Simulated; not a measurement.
Runs of the program on SiTe2. Symmetry: P-3m1, No. 164, trigonal system. The conventional cell has a = 3.800 Å, b = 3.800 Å, c = 7.079 Å, α = 90.00°, β = 90.00°, γ = 120.00°. Around Te (site symmetry 3m) lie 3 Si at 2.72 Å. Si (site symmetry -3m) has 6 Te at 2.72 Å as nearest neighbours. The cell comes from a database or a generator and needn't be the stable form of this composition.

```csv
task,level,potentials or basis,k mesh,cutoff (eV),smearing,basis error allowed,mesh quality,gap on the mesh (eV),pressure (GPa),largest force (eV/Å)
band structure,LDA,"all-electron LAPW, scalar-relativistic",8 × 8 × 4,184,fermi-dirac 0.05 eV,0.002 eV/atom,not flagged,-,(a),-
band structure,PBEsol,"all-electron LAPW, non-relativistic",8 × 8 × 4,183,fermi-dirac 0.05 eV,0.002 eV/atom,not flagged,-,-1.2,0.08
band structure,PBEsol,"all-electron LAPW, inner shells corrected to Dirac's equation",8 × 8 × 4,183,fermi-dirac 0.05 eV,0.002 eV/atom,not flagged,-,-1.5,0.08
band structure,PBEsol,"all-electron LAPW, scalar-relativistic",8 × 8 × 4,183,fermi-dirac 0.05 eV,0.002 eV/atom,not flagged,-,-1.5,0.08
band structure,PBEsol,all-electron PAW datasets made for the crystal,8 × 8 × 4,140,fermi-dirac 0.05 eV,-,not flagged,-,-1.5,0.08
single point,PBEsol,"all-electron LAPW, scalar-relativistic",5 × 5 × 2,183,fermi-dirac 0.03 eV,0.002 eV/atom,coarse,none,-1.5,0.06
phonons,PBEsol,"all-electron LAPW, scalar-relativistic",8 × 8 × 4,201,fermi-dirac 0.05 eV,0.002 eV/atom,not flagged,none,-,0.08
```

Alike in all rows: no spin polarisation; cell as given.

Q: Fill in the values left out.

A: (a) -2.5.

Caveats: some runs use coarse meshes; this functional lacks dispersion, which binds the layers, so the pressure and a relaxed spacing across them are unreliable (some runs); relativity is left out, which matters for the heavier elements (some runs); the k mesh is thin for a metal, which can move the energy by tens of meV per atom (some runs); a metal's response needs a denser mesh (some runs).

A k mesh can miss the band edges, and the runs leave out spin-orbit coupling on Te.

A gap of «none» marks a metal or a gap under the smearing width.

Not every run made on this cell is shown here.

Wall time of the runs: PBEsol single point (3 atoms), 2.8 s; LDA band structure (3 atoms), 9.9 s; PBEsol band structure (4 runs, 3 atoms), 5.9 to 10 s each; PBEsol phonon run, 84 s. They ran on 2 threads of Arm Neoverse V1 or Arm Neoverse V2. Launch command: `dft run input.yaml --threads 2 --pin off --max-ram 8192MiB --backend cpu --events-out ev --progress --plain --runs-dir out`. Each time covers all that its run computed. The hosts were shared, so the times are rough. The program was a development build.
